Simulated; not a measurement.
**MgO: forces, levels, charges and fields**

The system is MgO, a database structure at a slightly changed volume. Wanted, at the geometry given: whether it is a metal or has a gap, how the charge is shared and how far the cell is from equilibrium.

The COD cell was measured well above room temperature, so it is larger than a cold one.

Method: DFT, PBE, no spin polarisation, plane waves, PAW.

### Step 1. The cell

It takes space group Fm-3m (No. 225, cubic). Conventional cell: a = 4.284 Å, b = 4.284 Å, c = 4.284 Å, α = 90.00°, β = 90.00°, γ = 90.00°. Mg (site symmetry m-3m) is surrounded by 6 O at 2.14 Å. Around O (site symmetry m-3m) lie 6 Mg at 2.14 Å.

Structure file:

```
Mg O
1.0
     0.00000    2.14176    2.14176
     2.14176    0.00000    2.14176
     2.14176    2.14176    0.00000
Mg O
1 1
Direct
  0.00000 0.00000 0.00000
  0.50000 0.50000 0.50000
```

The run starts from a saved solution of this cell (checkpoint.read), perhaps found on another mesh.

### Step 2. The run

The input, input.yaml:

```yaml
crystal:
  lattice:
    - [0.0, 2.14176028, 2.14176028]
    - [2.14176028, 0.0, 2.14176028]
    - [2.14176028, 2.14176028, 0.0]
  atoms:
    - { symbol: Mg, position: [0.0, 0.0, 0.0] }
    - { symbol: O, position: [0.5, 0.5, 0.5] }
  symmetry: { tolerance: 0.0003 }
kpoints:
  mp_grid: { grid: [10, 10, 10], shift: [0, 0, 0] }
  band_path:
    path:
      - [0.0, 0.0, 0.0]
      - [0.5, 0.0, 0.5]
      - [0.625, 0.25, 0.625]
      - [0.375, 0.375, 0.75]
      - [0.0, 0.0, 0.0]
      - [0.5, 0.5, 0.5]
      - [0.5, 0.25, 0.75]
      - [0.5, 0.0, 0.5]
    npoints: 8
magnetization:
  spin_polarized: false
scf:
  occupations: { method: methfessel_paxton, width: 0.0138 }
  lower_state_search: "off"
  max_iter: 200
hamiltonian:
  pseudopotentials: { kind: paw }
  xc: pbe
basis:
  ecutwfc: 420
  fft_grid_basis: typed
output:
  forces: true
  stress: true
  eigenvalues: true
  bader: true
  populations: true
  elf: true
  write_potential: true
  volumetric_format: npy
  dos:
    e_range: [-12, 8]
    de: 0.05
    projected: { site_lists: { Mg: [Mg], O: [O] } }
checkpoint:
  read: saved_state
```

**Question.** What will these runs give? Wanted: largest force; pressure; gap; Bader charges.

As calculated:

```
                                      quantity                value
                                 largest force           0.000 eV/Å
                                      pressure             -3.0 GPa
formation energy (elements from separate runs)        -2.68 eV/atom
                           gap (mesh and path)      4.27 eV, direct
                                 Bader charges  Mg +1.72, O -1.72 e
```

The levels show a gap of 4.27 eV, direct at the points sampled. Gaps from semilocal functionals tend to lie below the measured ones. At -3.0 GPa the cell is stretched and would shrink. Set against separate runs on the elements (Mg hcp, O2 molecule), it forms at -2.68 eV per atom, so it is bound against them, though other compounds may compete. Mg loses most charge (+1.72 e on average) and O gains most (-1.72 e).

Against the measured gap of MgO, 7.83 eV (quoted in “Electronic structure of alkaline earth and post-transition metal oxides”, 2009, arxiv:0908.1581), the calculated 4.27 eV is off by -45.5 %. The calculation is for zero temperature, without spin-orbit coupling, at a pressure of -3.0 GPa, and reads a Kohn-Sham gap on the points sampled.

**Sources of the measured values.**

From “Electronic structure of alkaline earth and post-transition metal oxides”, 2009, arxiv:0908.1581, for a bulk crystal of MgO: band gap 7.83 eV.

Run time: the run behind this (2 atoms in its input, 3 SCF iterations) took 7.7 s of wall time on one thread (processor not recorded). The program was a development build.
